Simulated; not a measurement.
# SiC (F-43m): Sc in place of Si, part 3 of 3

Aim: put Sc in place of Si into a supercell of SiC (F-43m) with 32 atoms, relax the atoms and find what it costs and how the neighbours respond, in several charge states.

DFT PBE, scalar-relativistic, plane waves, PAW.

## 4. Charge -1, atoms relaxed

The input, input.yaml:

```yaml
crystal:
  lattice:
    - [-4.3797259409, -4.3797259409, 4.3797259409]
    - [4.3797259409, 4.3797259409, 4.3797259409]
    - [-4.3797259409, 4.3797259409, -4.3797259409]
  atoms:
    - { symbol: Sc, position: [0.0, 0.25, 0.0] }
    - { symbol: Si, position: [0.2511205146, 0.25, 0.7465673609] }
    - { symbol: Si, position: [0.0, 0.5011205146, 0.7465673609] }
    - { symbol: Si, position: [0.5, 0.25, 0.5] }
    - { symbol: Si, position: [0.2534326391, 0.5034326391, 0.5045531538] }
    - { symbol: Si, position: [0.0, 0.75, 0.5] }
    - { symbol: Si, position: [0.7465673609, 0.25, 0.2511205146] }
    - { symbol: Si, position: [0.5045531538, 0.5034326391, 0.2534326391] }
    - { symbol: Si, position: [0.2534326391, 0.7545531538, 0.2534326391] }
    - { symbol: Si, position: [0.0, -0.0034326391, 0.2511205146] }
    - { symbol: Si, position: [0.7465673609, 0.5011205146, 0.0] }
    - { symbol: Si, position: [0.5, 0.75, 0.0] }
    - { symbol: Si, position: [0.2511205146, -0.0034326391, 0.0] }
    - { symbol: Si, position: [0.7488794854, 0.7454468462, 0.7488794854] }
    - { symbol: Si, position: [0.4954468462, -0.0011205146, 0.7488794854] }
    - { symbol: Si, position: [0.7488794854, -0.0011205146, 0.4954468462] }
    - { symbol: C, position: [0.2791346647, 0.5291346647, 0.2791346647] }
    - { symbol: C, position: [0.4973861492, 0.5015538101, 0.0] }
    - { symbol: C, position: [0.2515538101, 0.7473861492, 0.0] }
    - { symbol: C, position: [0.7484461899, 0.4958323391, 0.7484461899] }
    - { symbol: C, position: [0.5026138508, 0.7526138508, 0.7541676609] }
    - { symbol: C, position: [0.2458323391, -0.0015538101, 0.7484461899] }
    - { symbol: C, position: [0.0, 0.5015538101, 0.4973861492] }
    - { symbol: C, position: [0.7541676609, 0.7526138508, 0.5026138508] }
    - { symbol: C, position: [0.5026138508, 0.0041676609, 0.5026138508] }
    - { symbol: C, position: [0.2515538101, 0.25, 0.4973861492] }
    - { symbol: C, position: [0.0, 0.7473861492, 0.2515538101] }
    - { symbol: C, position: [0.7484461899, -0.0015538101, 0.2458323391] }
    - { symbol: C, position: [0.4973861492, 0.25, 0.2515538101] }
    - { symbol: C, position: [0.0, -0.0291346647, 0.0] }
    - { symbol: C, position: [0.7208653353, 0.25, 0.0] }
    - { symbol: C, position: [0.0, 0.25, 0.7208653353] }
  host:
    lattice:
      - [0.0, 2.1898629705, 2.1898629705]
      - [2.1898629705, 0.0, 2.1898629705]
      - [2.1898629705, 2.1898629705, 0.0]
    atoms:
      - { symbol: Si, position: [0.25, 0.25, 0.25] }
      - { symbol: C, position: [0.0, 0.0, 0.0] }
total_charge: -1
basis:
  ecutwfc: 420
  xc_grid: 2
kpoints:
  mp_grid: { grid: [2, 2, 2], shift: [0.5, 0.5, 0.5] }
hamiltonian:
  xc: pbe
scf:
  occupations: { method: gaussian, width: 0.02 }
output:
  forces: true
  stress: false
  eigenvalues: true
  charged_corrections:
    defect_position: [0.0, 0.25, 0.0]
    epsilon: [[10.3875, 0.0, 0.0], [0.0, 10.3875, 0.0], [0.0, 0.0, 10.3875]]
relax:
  adjacent_minimum: "off"
  f_tol: 0.03
  max_steps: 40
```

Run with:

```console
$ dft run input.yaml --threads 8 --pin off --max-ram 16384MiB --backend cpu --events-out ev --progress --plain --runs-dir out
```

What it wrote, shortened:

```text
Warning: RAYON_NUM_THREADS=8 ignored (pool sized by the plan → 8); use --threads N
[...]
Pseudopotentials: kind: paw
Pseudopotential: Sc, paw, valence charge 11, recommended cutoff 420 eV (normal), Sc.paw
Pseudopotential: Si, paw, valence charge 4, recommended cutoff 420 eV (normal), Si.paw
Pseudopotential: C, paw, valence charge 4, recommended cutoff 420 eV (normal), C.paw
Functional definition: PBE
[...]
Crystal: 32 atoms, lattice volume = 336.048 Å³
[...]
relax step   3: F+E_penalty+E_count = -15682.02196475 eV  Δ(F+E_penalty+E_count) = -6.550e-3 eV  max|allowed force component| = 2.228e-2 eV/Å  Δτ_max = 0.0060 Å  (6 SCF iters, dr2 threshold 1.51e-6 eV, accepted)
[...]
SCF iter   3: F=-15682.021965 eV  HF=-15682.021965 eV  |F-HF|=3.64e-12  |Δ(HF+E_count)|=  1.26e-10  Δρ=3.82e-8  dr2=5.56e-12  ethr=1.00e-12  ⟨swp⟩=1.0  Hψ=149  notcnv=0
[...]
```

## 5. The log goes on: Sc_Si, charge -1, atoms relaxed at the host's cell

The log, continued:

```text
SCF iter   4: F=-15682.021965 eV  HF=-15682.021965 eV  |F-HF|=3.64e-12  |Δ(HF+E_count)|=  5.46e-12  Δρ=7.54e-9  dr2=2.62e-13  ethr=1.00e-12  ⟨swp⟩=1.0  Hψ=149  notcnv=0
iter 5 did not close the SCF: its close was put off for the readings that it lacked (scf_convergence_deferred on its scf_iter line)
SCF iter   5: F=-15682.021965 eV  HF=-15682.021965 eV  |F-HF|=1.82e-12  |Δ(HF+E_count)|=  3.64e-12  Δρ=1.86e-9  dr2=1.17e-14  ethr=1.00e-12  ⟨swp⟩=1.0  Hψ=149  notcnv=0
SCF iter   6: F=-15682.021965 eV  HF=-15682.021965 eV  |F-HF|=3.64e-12  |Δ(HF+E_count)|=  3.64e-12  Δρ=4.87e-10  dr2=8.93e-16  ethr=1.00e-12  ⟨swp⟩=1.0  Hψ=357  notcnv=0
SCF 4 converged in 6 iterations: F = -15682.021965 eV  dr2 = 8.93e-16
relax step   4: F+E_penalty+E_count = -15682.02196475 eV  Δ(F+E_penalty+E_count) = -1.091e-10 eV  max|allowed force component| = 2.228e-2 eV/Å  Δτ_max = 0.0000 Å  (6 SCF iters, accepted)
SCF converged after 6 iterations
Free energy (F): -15682.021965 eV
Harris-Foulkes:  -15682.021965 eV  (|F-HF|=3.64e-12)
Internal energy: -15682.021965 eV  (E = F + TS)
E sigma→0 (E₀):  -15682.021965 eV
Fermi energy:    10.629749 eV
--- Per-component energies (eV) ---
  E_band       = 320.363965
  E_kinetic    = 2416.439733
  E_local      = -2639.319650  (includes V_loc(G=0)·N_el)
  E_nonlocal   = 892.469017
  E_hartree    = 881.044154
  E_xc         = -1749.789528
  E_vxc        = -1848.655000  (∫ρ·V_xc dr)
  E_paw        = -10237.707879  (= ΣΔE_a)
  E_vpaw       = -262.658637  (= ΣTr[D̂ρ^β])
  E_aug_tail   = 0.000195  (compensation charges beyond the density's cutoff)
  E_ewald      = -5245.158007
  E_smearing   = -0.000000  (= −TS)
  E_closure    = -0.000000  (closes the sum)
  E_deformation_potential = -18.290225  (in the stress; not in F)
  Σ components = -15682.021965   (vs F -15682.021965, Δ=0.00e0)
--- Forces (eV/Å), atoms counted from 1 ---
  atom   1  Sc     0.00000000     0.00000000     0.00000000
  atom   2  Si     0.02227557    -0.00553597     0.00553597
  atom   3  Si     0.00553597    -0.02227557     0.00553597
  atom   4  Si     0.00000000     0.00000000    -0.00000000
  atom   5  Si    -0.00553597     0.00553597     0.02227557
  atom   6  Si     0.00000000     0.00000000     0.00000000
  atom   7  Si     0.02227557     0.00553597    -0.00553597
  atom   8  Si    -0.00553597     0.02227557     0.00553597
  atom   9  Si    -0.02227557     0.00553597     0.00553597
  atom  10  Si    -0.00553597    -0.02227557    -0.00553597
  atom  11  Si     0.00553597     0.00553597    -0.02227557
  atom  12  Si     0.00000000     0.00000000     0.00000000
  atom  13  Si    -0.00553597    -0.00553597    -0.02227557
  atom  14  Si    -0.02227557    -0.00553597    -0.00553597
  atom  15  Si     0.00553597     0.02227557    -0.00553597
  atom  16  Si     0.00553597    -0.00553597     0.02227557
  atom  17  C     -0.01125311     0.01125311     0.01125311
  atom  18  C     -0.00661027    -0.00661027     0.01799192
  atom  19  C      0.00661027     0.00661027     0.01799192
  atom  20  C      0.01799192     0.00661027     0.00661027
  atom  21  C      0.00661027    -0.00661027    -0.01799192
  atom  22  C     -0.00661027    -0.01799192     0.00661027
  atom  23  C     -0.00661027     0.01799192    -0.00661027
  atom  24  C      0.00661027    -0.01799192    -0.00661027
  atom  25  C      0.01799192    -0.00661027    -0.00661027
  atom  26  C     -0.01799192     0.00661027    -0.00661027
  atom  27  C      0.00661027     0.01799192     0.00661027
  atom  28  C     -0.00661027     0.00661027    -0.01799192
  atom  29  C     -0.01799192    -0.00661027     0.00661027
  atom  30  C     -0.01125311    -0.01125311    -0.01125311
  atom  31  C      0.01125311     0.01125311    -0.01125311
  atom  32  C      0.01125311    -0.01125311     0.01125311
  max |Σ_I F_I| component: 2.78e-17 eV/Å
--- Charged-cell corrections in eV (Makov–Payne, q = -1.000 e, ε = 10.387) ---
  F (periodic)     = -15682.021965  (uncorrected; the corrections below are reported, never added to it)
  E_corr1          = +0.287968  (monopole, q²α_M/2εL)
  F Makov-Payne    = -15681.733997  (F + E_corr1; no measured alignment; for a localised charge, not one spread in a band: unchecked)
  no potential alignment in this run, which stands beside a crystal: run the host's input off dft write-host-input, and read the two finished runs by dft place-levels (neither reads a slab, a wire or a sheet, whose cell leaves a vacuum)
--- Band table (eV) ---
  k-point 0: bands = ["-37.5139", "-16.3343", "-16.3343", "-16.3343", "-4.6306", "-4.6306", "-4.6306", "-4.0898", "-1.9495", "-1.9495", "-1.9495", "-1.9232", "-1.9232", "-1.9232", "-1.9180", "-1.9180", "-1.5201", "-1.5201", "-1.5201", "-0.6836", "2.3905", "2.3905", "2.3905", "2.4100", "2.4100", "2.4799", "2.4799", "2.4799", "2.8894", "2.8894", "2.8894", "4.2060", "5.2203", "5.2203", "5.2203", "5.2924", "5.4558", "5.4558", "5.4558", "5.5755", "5.5755", "5.5755", "5.6050", "5.6050", "6.1183", "6.1183", "6.1183", "7.1064", "7.1064", "7.1064", "7.1231", "7.1231", "7.1647", "7.3079", "7.3079", "7.3079", "8.1259", "8.1259", "8.1259", "8.3022", "8.8555", "8.8555", "8.8785", "8.8785", "8.8785", "9.5108", "9.5108", "9.5108", "12.7593", "12.7593", "12.8658", "12.8658", "12.8658", "13.1208", "13.1208", "13.1208", "13.3404", "13.3404", "13.3404", "13.9687", "14.8227", "14.8227", "15.2932", "15.2932", "15.2932", "16.1727", "16.4930", "16.4930", "16.4930", "17.2350", "17.2350", "17.2350", "17.3289", "17.3289", "17.3289", "17.3499", "17.3499", "17.6004", "17.6004", "17.6004"]
  k-point 1: bands = ["-37.5139", "-16.3343", "-16.3343", "-16.3343", "-5.3056", "-3.9273", "-3.8062", "-3.8062", "-3.4471", "-2.5850", "-2.4742", "-2.4742", "-2.4248", "-1.8924", "-1.4429", "-1.3371", "-1.3371", "-0.6990", "-0.5555", "-0.5555", "1.9860", "2.0061", "2.0581", "2.0581", "2.1995", "2.3453", "2.6125", "2.8276", "2.8276", "3.5128", "4.1857", "4.2091", "4.4193", "4.4193", "4.7884", "4.9984", "5.1366", "5.1366", "5.4589", "5.4874", "5.7075", "5.7075", "6.2527", "6.5954", "6.6091", "6.6118", "6.6118", "6.6553", "6.6553", "6.8461", "6.9054", "6.9054", "6.9892", "7.4746", "7.4746", "7.6237", "8.2240", "8.2739", "8.2739", "8.3094", "8.3121", "8.4444", "8.6714", "8.6714", "8.8870", "9.0304", "9.5606", "9.5606", "11.6987", "12.3971", "12.3971", "13.3665", "13.6239", "13.8629", "14.0256", "14.0256", "14.6231", "14.6959", "14.7872", "14.8134", "14.9778", "14.9778", "15.0353", "15.2172", "15.2172", "15.6358", "16.0562", "16.0570", "16.3265", "16.3265", "16.3692", "16.6449", "16.8382", "16.8811", "16.8811", "17.0671", "17.1239", "17.2334", "17.2334", "17.2694"]
--- Relaxed structure (4 steps of the walk, 4 accepted, 0 SCFs on fresh bases) ---
  F+E_penalty+E_count = -15682.02196475 eV   max|allowed force component| = 2.228e-2 eV/Å
  atoms:
    - { symbol: Sc, position: [0.0, 0.25, 0.0] }
    - { symbol: Si, position: [0.24931312238747844, 0.25, 0.7460045050383677] }
    - { symbol: Si, position: [0.0, 0.4993131223874784, 0.7460045050383676] }
    - { symbol: Si, position: [0.5, 0.25, 0.5] }
    - { symbol: Si, position: [0.25399549496163243, 0.5039954949616324, 0.5033086173491108] }
    - { symbol: Si, position: [0.0, 0.75, 0.5] }
    - { symbol: Si, position: [0.7460045050383677, 0.25, 0.24931312238747844] }
    - { symbol: Si, position: [0.5033086173491108, 0.5039954949616324, 0.25399549496163243] }
    - { symbol: Si, position: [0.25399549496163243, 0.7533086173491108, 0.25399549496163243] }
    - { symbol: Si, position: [0.0, -0.003995494961632373, 0.24931312238747838] }
    - { symbol: Si, position: [0.7460045050383676, 0.4993131223874784, 0.0] }
    - { symbol: Si, position: [0.5, 0.75, 0.0] }
    - { symbol: Si, position: [0.2493131223874784, -0.003995494961632345, 0.0] }
    - { symbol: Si, position: [0.7506868776125216, 0.7466913826508892, 0.7506868776125215] }
    - { symbol: Si, position: [0.4966913826508892, 0.0006868776125216192, 0.7506868776125216] }
    - { symbol: Si, position: [0.7506868776125216, 0.0006868776125216192, 0.4966913826508892] }
    - { symbol: C, position: [0.2770680787239842, 0.5270680787239843, 0.2770680787239843] }
    - { symbol: C, position: [0.4976886757100395, 0.5019469449076195, 0.0] }
    - { symbol: C, position: [0.2519469449076195, 0.7476886757100395, 0.0] }
    - { symbol: C, position: [0.7480530550923805, 0.4957417308024201, 0.7480530550923805] }
    - { symbol: C, position: [0.5023113242899604, 0.7523113242899606, 0.7542582691975799] }
    - { symbol: C, position: [0.24574173080242012, -0.0019469449076193746, 0.7480530550923805] }
    - { symbol: C, position: [0.0, 0.5019469449076195, 0.4976886757100395] }
    - { symbol: C, position: [0.7542582691975799, 0.7523113242899606, 0.5023113242899604] }
    - { symbol: C, position: [0.5023113242899605, 0.0042582691975799605, 0.5023113242899605] }
    - { symbol: C, position: [0.25194694490761943, 0.24999999999999997, 0.49768867571003955] }
    - { symbol: C, position: [0.0, 0.7476886757100395, 0.2519469449076195] }
    - { symbol: C, position: [0.7480530550923805, -0.00194694490761943, 0.24574173080242007] }
    - { symbol: C, position: [0.49768867571003955, 0.25, 0.2519469449076195] }
    - { symbol: C, position: [0.0, -0.02706807872398434, 0.0] }
    - { symbol: C, position: [0.7229319212760157, 0.25, 0.0] }
    - { symbol: C, position: [0.0, 0.25, 0.7229319212760157] }
```

Wall time 7.3 s (8 threads of Arm Neoverse V1, shared host); peak memory 0.72 GiB.

The steps of the relaxation:

| step | energy from step 1 (eV/cell) | largest force component (eV/Å) |
| --- | --- | --- |
| 1 | 0.0000 | 0.3136 |
| 2 | -0.0342 | 0.1552 |
| 3 | -0.0407 | 0.0223 |
| 4 | -0.0407 | 0.0223 |

Step 1 is the start. Step 4 solves the same geometry again.

The largest move, 0.02 Å, is shared by several atoms, C30 among them.

Result: free energy -15682.022 eV, gap on the mesh 2.14 eV.

## 6. How the shell moved

| state | neighbours of the first change (round the atom where it ends) | largest move from the ideal sites (Å) | cell moment (μB) | gap on the mesh (eV) |
| --- | --- | --- | --- | --- |
| ideal sites | 4 C at 1.90 Å |  | 0.00 |  |
| charge 0 | 4 C at 2.12 Å | 0.22 | 1.00 | none |
| charge -1 | 4 C at 2.10 Å | 0.21 | 0.00 | 2.14 |

## 7. Charge states against the Fermi level

dft place-levels adds the point-charge and alignment terms and sets the Fermi level at the host's valence top:

| charge | point-charge term (eV) | alignment (eV) | energy over the neutral state (eV) |
| --- | --- | --- | --- |
| 0 | 0.00 | 0.00 | 0.00 |
| -1 | 0.29 | -0.45 | 0.11 |

| Fermi level (eV) | lowest charge |
| --- | --- |
| 0.00 | 0 |
| 0.17 | -1 |
| 0.34 | -1 |
| 0.51 | -1 |
| 0.69 | -1 |
| 0.86 | -1 |
| 1.03 | -1 |
| 1.20 | -1 |
| 1.37 | -1 |

## 8. Summary of results

The summary covers parts 1 to 3.

| quantity | value |
| --- | --- |
| formation energy, neutral | 2.94 eV |
| largest move, neutral | 0.22 Å |
| host gap | 1.37 eV |
| transition levels over the valence top | (0/-1) 0.11 eV |

With atoms taken from and given to the elements' standard states, the neutral defect costs 2.94 eV; that is one limit of the chemical potentials, and it holds no correction for gases. In the neutral cell the 4 nearest neighbours move out by 0.22 Å on average. With charge the mean shift is +0.21 Å at -1. Across the gap the lowest charge state goes 0 → -1. The program doubts the potential alignment. The levels are placed in the host's semilocal Kohn-Sham gap. A cell of 32 atoms is small: the defect feels its images, and no test of size was made.
